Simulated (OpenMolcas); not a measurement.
# Ta²⁺ among point charges: CASSCF and CASPT2 levels and susceptibility

How does a field of 8 point charges split the states of Ta²⁺, and what χT follows?

Program: OpenMolcas 26.06. Level of theory: state-averaged CASSCF and CASPT2, spin-orbit coupling by RASSI with atomic mean-field integrals. These are calculated values, not measurements, unless marked.

## 1. The atom as given

* Species: Ta²⁺ (tantalum, Z = 73, 71 electrons)
* Basis: ANO-RCC-VDZP [7s6p4d2f1g], 68 functions
* Scalar Hamiltonian: DKH2, point nucleus
* Inactive shells: 1s 2s 2p 3s 3p 3d 4s 4p 4d 4f 5s 5p
* Active space: 3 electrons in 5 orbitals (5d)
* Some configurations of this space: 5d3
* Orbitals: optimised for each spin and parity, averaged over all roots

Outer shells as boxes (Hund's rule):

5d3
```
5d [↑ ][↑ ][↑ ][  ][  ]
```

The ion sits among 8 point charges of -1.2 e arranged as a cube (Oh), 2.39 Å from the ion.

The work runs as a chain of OpenMolcas steps in one folder; each step below is one input file. Labels, J, g values, rates, χT and fits are worked out afterwards by a script from the matrices that RASSI stores. The input lists half of the charges; inversion (Group=XYZ) makes the rest.

## 2. Basis and integrals

The input, a.inp:

```
&GATEWAY
Coord
1

Ta 0.0 0.0 0.0
Basis=ANO-RCC-VDZP
Group=XYZ
NoMove
AngMom=0.0 0.0 0.0
AMFI
XField
4 Angstrom 0
1.379867 1.379867 1.379867 -1.200000
1.379867 1.379867 -1.379867 -1.200000
1.379867 -1.379867 1.379867 -1.200000
1.379867 -1.379867 -1.379867 -1.200000
&SEWARD
```

On the command line:

```
OMP_NUM_THREADS=1 MOLCAS_MEM=1689 MOLCAS_PROJECT=a pymolcas a.inp > a.log
```

Output:

```text
Basis set label: TA.ANO-RCC...7S6P4D2F1G.

      Electronic valence basis set:
      ------------------
      Associated Effective Charge  73.000000 au
      Associated Actual Charge     73.000000 au
      Nuclear Model: Point charge

      Shell  nPrim  nBasis  Cartesian Spherical Contaminant
         s      24       7        X
         p      21       6        X
         d      15       4                 X
         f      11       2                 X
         g       4       1                 X
                  Relativistic Douglas-Kroll-Hess integrals:
                    - DKH order of Hamiltonian: 2
                    - DKH order of Properties : 0
                  Atomic mean-field integrals
```

## 3. CASSCF: quartets of even parity, 10 roots

The input, a.inp:

```
&RASSCF
FileOrb=start.orb
Symmetry=1
Spin=4
nActEl=3 0 0
Inactive=15 19
Ras2=5 0
CIRoot=10 10 1
SDav=10
CIMx=300
Iter=120 100
PrWF=0.3
OrbListing=Nothing
MaxOrb=0
>>> COPY $Project.JobIph JOB001
```

On the command line:

```
OMP_NUM_THREADS=1 MOLCAS_MEM=1689 MOLCAS_PROJECT=a pymolcas a.inp > a.log
```

start.orb holds the contracted functions of the basis, ordered by shell, or the orbitals of the step before.

Output:

```text
Wave function specifications:
      -----------------------------

      Number of closed shell electrons          68
      Number of electrons in active shells       3
      Max number of holes in RAS1 space          0
      Max nr of electrons in RAS3 space          0
      Number of inactive orbitals               34
      Number of active orbitals                  5
      Number of secondary orbitals              29
      Spin quantum number                      1.5
      State symmetry                             1
Orbital specifications:
      -----------------------

      Symmetry species                           1   2
                                                ag  au
      Frozen orbitals                            0   0
      Inactive orbitals                         15  19
      Active orbitals                            5   0
      RAS1 orbitals                              0   0
      RAS2 orbitals                              5   0
      RAS3 orbitals                              0   0
      Secondary orbitals                        16  13
      Deleted orbitals                           0   0
      Number of basis functions                 36  32
      Number of CSFs                            10
      Number of root(s) required                10
      Iter CI   SX   CI       RASSCF       Energy    max ROT     max BLB   max BLB  Level Ln srch  Step   QN
          iter iter root      energy       change     param      element    value   shift minimum  type update
 Nr of preliminary CI iterations:   1
      Total energies have been shifted. Add               -15000.00 au
        1   1    5    0  -593.38580019    0.00E+00   5.80E-02   16  23 1  4.96E-02*  0.48   0.00    SX    NO
        2   1    5    0  -593.39743705   -1.16E-02*  1.19E-02   13  29 2 -4.77E-02*  0.50   0.00    SX    NO
        3   1    5    0  -593.39869472   -1.26E-03*  9.52E-03   11  27 2  3.74E-02*  0.50   0.00    SX    NO
        4   1    5    0  -593.39902654   -3.32E-04*  4.12E-03   11  27 2 -3.26E-02*  0.51   0.00    SX    NO
        5   1    5    0  -593.39918727   -1.61E-04*  1.86E-03   13  29 2  2.80E-02*  0.50   0.54    LS   YES
        6   1    5    0  -593.39957147   -3.84E-04*  1.55E-03   16  23 1  1.35E-03*  0.50   1.01    QN   YES
        7   1    4    0  -593.39958243   -1.10E-05*  1.06E-03   16  23 1  5.35E-04*  0.50   1.69    LS   YES
        8   1    4    0  -593.39958462   -2.19E-06*  1.42E-04   11  27 2 -1.90E-04*  0.50   1.00    QN   YES
        9   1    4    0  -593.39958469   -6.82E-08*  6.76E-05   19  25 2 -4.37E-05   0.50   1.31    QN   YES
       10   1    3    0  -593.39958469   -7.20E-09   7.58E-06   17  20 2  1.07E-05   0.50   1.09    QN   YES
      Convergence after 10 iterations
       11   1    3    0  -593.39958469   -1.89E-10   7.58E-06   17  20 2  3.70E-06   0.50   1.09    QN   YES
      Natural orbitals and occupation numbers for root  1
      sym 1:   0.059850   0.940150   0.940150   0.059850   1.000000
      Natural orbitals and occupation numbers for root  2
      sym 1:   0.057104   0.057104   0.942896   0.942896   1.000000
      Natural orbitals and occupation numbers for root  3
      sym 1:   0.942859   0.057141   1.000000   0.057141   0.942859
::    RASSCF root number  1 Total energy: -15593.43939755
::    RASSCF root number  2 Total energy: -15593.43939755
::    RASSCF root number  3 Total energy: -15593.43939755
::    RASSCF root number  4 Total energy: -15593.40478737
::    RASSCF root number  5 Total energy: -15593.40478737
::    RASSCF root number  6 Total energy: -15593.40478737
::    RASSCF root number  7 Total energy: -15593.36615774
::    RASSCF root number  8 Total energy: -15593.36615774
::    RASSCF root number  9 Total energy: -15593.36615774
::    RASSCF root number 10 Total energy: -15593.36481896
```

## 4. CASSCF: doublets of even parity, 40 roots

The input, a.inp:

```
&RASSCF
FileOrb=start.orb
Symmetry=1
Spin=2
nActEl=3 0 0
Inactive=15 19
Ras2=5 0
CIRoot=40 40 1
SDav=40
CIMx=300
Iter=120 100
PrWF=0.3
OrbListing=Nothing
MaxOrb=0
>>> COPY $Project.JobIph JOB002
```

On the command line:

```
OMP_NUM_THREADS=1 MOLCAS_MEM=1689 MOLCAS_PROJECT=a pymolcas a.inp > a.log
```

Output:

```text
Wave function specifications:
      -----------------------------

      Number of closed shell electrons          68
      Number of electrons in active shells       3
      Max number of holes in RAS1 space          0
      Max nr of electrons in RAS3 space          0
      Number of inactive orbitals               34
      Number of active orbitals                  5
      Number of secondary orbitals              29
      Spin quantum number                      0.5
      State symmetry                             1
Orbital specifications:
      -----------------------

      Symmetry species                           1   2
                                                ag  au
      Frozen orbitals                            0   0
      Inactive orbitals                         15  19
      Active orbitals                            5   0
      RAS1 orbitals                              0   0
      RAS2 orbitals                              5   0
      RAS3 orbitals                              0   0
      Secondary orbitals                        16  13
      Deleted orbitals                           0   0
      Number of basis functions                 36  32
      Number of CSFs                            40
      Number of root(s) required                40
      Iter CI   SX   CI       RASSCF       Energy    max ROT     max BLB   max BLB  Level Ln srch  Step   QN
          iter iter root      energy       change     param      element    value   shift minimum  type update
 Nr of preliminary CI iterations:   1
      Total energies have been shifted. Add               -15000.00 au
        1   1    4    0  -593.33464738    0.00E+00  -8.03E-03   19  26 1 -6.85E-03*  0.50   0.00    SX    NO
        2   1    5    0  -593.33495043   -3.03E-04*  1.90E-03   17  23 2 -3.89E-03*  0.49   0.00    SX    NO
        3   1    5    0  -593.33498066   -3.02E-05*  9.98E-04   10  29 2 -2.65E-03*  0.49   0.00    SX    NO
        4   1    5    0  -593.33498531   -4.65E-06* -2.22E-04   16  27 2  2.34E-03*  0.49   0.00    SX    NO
        5   1    5    0  -593.33498651   -1.20E-06*  2.91E-04   10  29 2 -2.02E-03*  0.49   0.56    SX   YES
        6   1    5    0  -593.33498711   -5.99E-07*  1.33E-04   16  27 2  1.74E-03*  0.49   0.54    LS   YES
        7   1    4    0  -593.33498860   -1.49E-06*  6.78E-05   17  20 2  1.12E-04*  0.49   1.00    QN   YES
        8   1    4    0  -593.33498863   -3.24E-08*  3.31E-05   17  20 2  3.91E-05   0.49   1.49    QN   YES
        9   1    2    0  -593.33498864   -3.96E-09   4.85E-07   17  20 2  8.20E-07   0.49   1.00    QN   YES
      Convergence after  9 iterations
       10   1    2    0  -593.33498864    2.00E-11   4.85E-07   17  23 2  2.88E-07   0.49   1.00    QN   YES
      Natural orbitals and occupation numbers for root  1
      sym 1:   0.033827   0.012809   1.927476   0.029026   0.996862
      Natural orbitals and occupation numbers for root  2
      sym 1:   0.016614   0.996862   0.037633   0.021415   1.927476
      Natural orbitals and occupation numbers for root  3
      sym 1:   0.817999   0.014453   0.984933   0.186249   0.996367
::    RASSCF root number  1 Total energy: -15593.42458524
::    RASSCF root number  2 Total energy: -15593.42458524
::    RASSCF root number  3 Total energy: -15593.39113042
::    RASSCF root number  4 Total energy: -15593.39113042
::    RASSCF root number  5 Total energy: -15593.39113042
::    RASSCF root number  6 Total energy: -15593.39078261
::    RASSCF root number  7 Total energy: -15593.39078261
::    RASSCF root number  8 Total energy: -15593.39078261
::    RASSCF root number  9 Total energy: -15593.37577724
::    RASSCF root number 10 Total energy: -15593.37577724
::    RASSCF root number 11 Total energy: -15593.37577724
::    RASSCF root number 12 Total energy: -15593.35838399
::    RASSCF root number 13 Total energy: -15593.35615049
::    RASSCF root number 14 Total energy: -15593.35615049
::    RASSCF root number 15 Total energy: -15593.35615049
::    RASSCF root number 16 Total energy: -15593.34785601
::    RASSCF root number 17 Total energy: -15593.34785601
::    RASSCF root number 18 Total energy: -15593.34785601
::    RASSCF root number 19 Total energy: -15593.34142382
::    RASSCF root number 20 Total energy: -15593.34142382
::    RASSCF root number 21 Total energy: -15593.33092121
::    RASSCF root number 22 Total energy: -15593.33092121
::    RASSCF root number 23 Total energy: -15593.33092121
::    RASSCF root number 24 Total energy: -15593.32553279
::    RASSCF root number 25 Total energy: -15593.32553279
::    RASSCF root number 26 Total energy: -15593.32553279
::    RASSCF root number 27 Total energy: -15593.31684292
::    RASSCF root number 28 Total energy: -15593.31684292
::    RASSCF root number 29 Total energy: -15593.31684292
::    RASSCF root number 30 Total energy: -15593.31482272
```

## 5. State interaction with spin-orbit coupling

The input, a.inp:

```
&RASSI
NrOfJobIphs=2 10 40
1 2 3 4 5 6 7 8 9 10
1 2 3 4 5 6 7 8 9 10 11 12 13 14 15 16 17 18 19 20 21 22 23 24 25 26 27
28 29 30 31 32 33 34 35 36 37 38 39 40
IphNames
JOB001
JOB002
EJob
SpinOrbit
DIPRint=1.0
SOCoupling=1000.0
Subsets=2
Property=9
'ANGMOM' 1 'ANGMOM' 2 'ANGMOM' 3 'MLTPL  1' 1 'MLTPL  1' 2 'MLTPL  1' 3
'AMFI' 1 'AMFI' 2 'AMFI' 3
SOProperty=3
'ANGMOM' 1 'ANGMOM' 2 'ANGMOM' 3
```

Output:

```text
SPIN-FREE ENERGIES:
  (Shifted by EMIN (a.u.) =     -15593.4393975507)

 SF State       Relative EMIN(au)   Rel lowest level(eV)    D:o, cm**(-1)      L_eff

     1             0.0000000000        0.0000000000              0.0000         2.9
     2             0.0000000000        0.0000000000              0.0000         2.9
     3             0.0000000000        0.0000000000              0.0000         2.9
    11             0.0148123063        0.4030633879           3250.9255         3.9
    12             0.0148123063        0.4030633879           3250.9255         3.9
     6             0.0346101792        0.9417909530           7596.0563         3.0
     4             0.0346101792        0.9417909530           7596.0563         3.0
     5             0.0346101792        0.9417909530           7596.0563         3.0
    13             0.0482671289        1.3134154886          10593.4103         4.5
    14             0.0482671289        1.3134154886          10593.4103         4.5
    15             0.0482671289        1.3134154886          10593.4103         4.5
    16             0.0486149443        1.3228800263          10669.7470         3.8
    17             0.0486149443        1.3228800263          10669.7470         3.8
    18             0.0486149443        1.3228800263          10669.7470         3.8
    19             0.0636203099        1.7311968250          13963.0441         2.7
    20             0.0636203099        1.7311968250          13963.0441         2.7
    21             0.0636203099        1.7311968250          13963.0441         2.7
     7             0.0732398134        1.9929568501          16074.2810         1.1
     8             0.0732398134        1.9929568501          16074.2810         1.1
     9             0.0732398134        1.9929568501          16074.2810         1.1
    10             0.0745785945        2.0293869394          16368.1095         3.0
    22             0.0810135641        2.2044913827          17780.4221         4.0
    23             0.0832470559        2.2652677920          18270.6169         4.4
    24             0.0832470559        2.2652677920          18270.6169         4.4
    25             0.0832470559        2.2652677920          18270.6169         4.4
    26             0.0915415392        2.4909721797          20091.0456         4.5
    27             0.0915415392        2.4909721797          20091.0456         4.5
    28             0.0915415392        2.4909721797          20091.0456         4.5
    29             0.0979737297        2.6660010017          21502.7482         3.9
    30             0.0979737297        2.6660010017          21502.7482         3.9
    31             0.1084763389        2.9517915570          23807.8045         3.0
    32             0.1084763389        2.9517915570          23807.8045         3.0
    33             0.1084763389        2.9517915570          23807.8045         3.0
    34             0.1138647576        3.0984178994          24990.4257         4.2
    35             0.1138647576        3.0984178994          24990.4257         4.2
    36             0.1138647576        3.0984178994          24990.4257         4.2
    37             0.1225546306        3.3348813902          26897.6324         3.0
    38             0.1225546306        3.3348813902          26897.6324         3.0
    39             0.1225546306        3.3348813902          26897.6324         3.0
    40             0.1245748268        3.3898537294          27341.0142         3.6
Eigenvalues of complex Hamiltonian:
   -----------------------------------
  (Shifted by EMIN (a.u.) =     -15593.4393975507)

 SO State       Relative EMIN(au)   Rel lowest level(eV)    D:o, cm**(-1)     J-value

     1            -0.0170193634        0.0000000002              0.0000         2.0
     2            -0.0170193634        0.0000000000              0.0000         1.8
     3            -0.0170193634        0.0000000002              0.0000         2.0
     4            -0.0170193634        0.0000000000              0.0000         1.8
     5            -0.0088625820        0.2219573271           1790.2066         2.2
     6            -0.0088625820        0.2219573271           1790.2066         2.2
     7            -0.0001460949        0.4591450254           3703.2544         3.0
     8            -0.0001460949        0.4591450254           3703.2544         2.9
     9            -0.0001460949        0.4591450255           3703.2544         2.5
    10            -0.0001460949        0.4591450255           3703.2544         2.5
    11             0.0078101263        0.6756448322           5449.4431         3.2
    12             0.0078101263        0.6756448322           5449.4431         3.2
    13             0.0138122005        0.8389695916           6766.7461         2.8
    14             0.0138122005        0.8389695916           6766.7461         2.8
    15             0.0138122004        0.8389695911           6766.7461         3.0
    16             0.0138122004        0.8389695911           6766.7461         3.0
    17             0.0243617221        1.1260367000           9082.0985         2.6
    18             0.0243617221        1.1260367000           9082.0985         2.6
    19             0.0243617221        1.1260366998           9082.0985         2.7
    20             0.0243617221        1.1260366998           9082.0985         2.7
    21             0.0261121034        1.1736670002           9466.2628         2.6
    22             0.0261121034        1.1736670002           9466.2628         2.6
    23             0.0315593901        1.3218952236          10661.8040         3.1
    24             0.0315593901        1.3218952236          10661.8040         3.1
    25             0.0366488319        1.4603859899          11778.8074         3.0
    26             0.0366488319        1.4603859900          11778.8074         3.5
    27             0.0366488319        1.4603859900          11778.8074         3.5
    28             0.0366488319        1.4603859899          11778.8074         3.0
    29             0.0454352911        1.6994777261          13707.2123         3.0
    30             0.0454352911        1.6994777261          13707.2123         3.0
    31             0.0473254148        1.7509106112          14122.0465         2.8
    32             0.0473254148        1.7509106112          14122.0465         2.8
    33             0.0477520279        1.7625193452          14215.6772         3.4
    34             0.0477520279        1.7625193452          14215.6772         3.5
    35             0.0477520279        1.7625193456          14215.6772         3.4
    36             0.0477520279        1.7625193456          14215.6772         3.4
    37             0.0510421907        1.8520492361          14937.7845         2.1
    38             0.0510421907        1.8520492361          14937.7845         2.1
    39             0.0510421907        1.8520492367          14937.7845         2.1
    40             0.0510421907        1.8520492367          14937.7845         2.1
    41             0.0525444720        1.8929283922          15267.4971         2.3
Weights of the five most important spin-orbit-free states for each spin-orbit state.

 SO State  Total energy (au)           Spin-free states, spin, and weights
 -------------------------------------------------------------------------------------------------------
    1        -0.017019       3 1.5  0.4885    2 1.5  0.1756   12 0.5  0.1164    1 1.5  0.1085    4 1.5  0.0281
    2        -0.017019       1 1.5  0.4051    2 1.5  0.3413   11 0.5  0.1160    5 1.5  0.0312    3 1.5  0.0262
    3        -0.017019       3 1.5  0.4892    2 1.5  0.1709   12 0.5  0.1155    1 1.5  0.1125    4 1.5  0.0280
    4        -0.017019       1 1.5  0.4040    2 1.5  0.3423   11 0.5  0.1158    5 1.5  0.0314    3 1.5  0.0262
    5        -0.008863       1 1.5  0.3226    2 1.5  0.3226    3 1.5  0.3226    5 1.5  0.0068    6 1.5  0.0068
    6        -0.008863       1 1.5  0.3226    2 1.5  0.3226    3 1.5  0.3226    5 1.5  0.0068    6 1.5  0.0068
    7        -0.000146       3 1.5  0.5714    2 1.5  0.2387    1 1.5  0.0927    4 1.5  0.0271    6 1.5  0.0189
    8        -0.000146       3 1.5  0.5717    2 1.5  0.2385    1 1.5  0.0926    4 1.5  0.0271    6 1.5  0.0189
    9        -0.000146       1 1.5  0.5091    2 1.5  0.3635    3 1.5  0.0302    5 1.5  0.0281    6 1.5  0.0169
   10        -0.000146       1 1.5  0.5092    2 1.5  0.3630    3 1.5  0.0306    5 1.5  0.0280    6 1.5  0.0169
   11         0.007810       2 1.5  0.3123    3 1.5  0.3123    1 1.5  0.3123   22 0.5  0.0237    4 1.5  0.0064
   12         0.007810       3 1.5  0.3123    2 1.5  0.3123    1 1.5  0.3123   22 0.5  0.0237    4 1.5  0.0064
```

Time for these steps: 12 s (1 thread, shared host).

States without spin-orbit coupling:

```csv
state,degeneracy,E (cm-1),free-ion L (%)
4T1,3,0,F (95)
2E,2,3251,G (46)
4T2,3,7596,F (100)
2T1,3,10593,G (53)
2T2,3,10670,G (64)
2T1,3,13963,P (63)
4T1,3,16074,P (95)
4A2,1,16368,F (100)
2A1,1,17780,G (100)
2T2,3,18271,H (58)
2T1,3,20091,H (66)
2E,2,21503,H (54)
2T2,3,23808,D (73)
2T1,3,24990,H (49)
2T2,3,26898,F (84)
2E,2,27341,G (53)
2A2,1,30194,F (100)
2T1,3,31697,F (55)
2E,2,43498,D (98)
2T2,3,44834,D (82)
```

With spin-orbit coupling:

| E (cm-1) | Degeneracy | Label | 2S+1 | g |
| --- | --- | --- | --- | --- |
| 0.0 | 4 | Γ8 | 4 |  |
| 1790 | 2 | Γ7 | 4 | 1.59 1.59 1.59 |
| 3703 | 4 | Γ8 | 4 |  |
| 5449 | 2 | Γ6 | 4 | 3.49 3.49 3.49 |
| 6767 | 4 | Γ8 | 2 |  |
| 9082 | 4 | Γ8 | 4 |  |
| 9466 | 2 | Γ7 | 4 | 3.06 3.06 3.06 |
| 10662 | 2 | Γ6 | 4 | 1.45 1.45 1.45 |
| 11779 | 4 | Γ8 | 4 |  |
| 13707 | 2 | Γ6 | 2 | 0.79 0.79 0.79 |
| 14122 | 2 | Γ7 | 2 | 1.91 1.91 1.91 |
| 14216 | 4 | Γ8 | 2 |  |
| 14938 | 4 | Γ8 | 2 |  |
| 15267 | 2 | Γ6 | 2 | 0.14 0.14 0.14 |
| 16551 | 4 | Γ8 | 2 |  |
| 19370 | 2 | Γ6 | 4 | 2.10 2.10 2.10 |
| 19513 | 4 | Γ8 | 4 |  |
| 19824 | 2 | Γ7 | 4 | 2.36 2.36 2.36 |
| 20450 | 4 | Γ8 | 4 |  |
| 21342 | 4 | Γ8 | 2 |  |
| 21787 | 2 | Γ6 | 2 | 1.64 1.64 1.64 |
| 23109 | 4 | Γ8 | 2 |  |
| 23167 | 2 | Γ7 | 2 | 2.66 2.66 2.66 |
| 23707 | 2 | Γ6 | 2 | 2.49 2.49 2.49 |

Principal g values are given for doublets only; a zero marks a field direction without first-order Zeeman splitting.

Powder χT (cm³ K/mol): 0.19 at 2 K, 0.19 at 5 K, 0.19 at 10 K, 0.19 at 20 K, 0.20 at 50 K, 0.22 at 100 K, 0.23 at 150 K, 0.24 at 200 K, 0.26 at 250 K, 0.27 at 300 K.

A ligand-field fit to the states below 45000 cm-1 gives 10Dq = -8726 cm-1, B = 637 cm-1 and C = 2464 cm-1 (C/B = 3.87), with a deviation of 138 cm-1.

[end of part 1 of 2]

Run times: of two timed runs behind this, the shorter took 8.2 s of wall time and the longer 12 s, on one thread (processor not recorded).
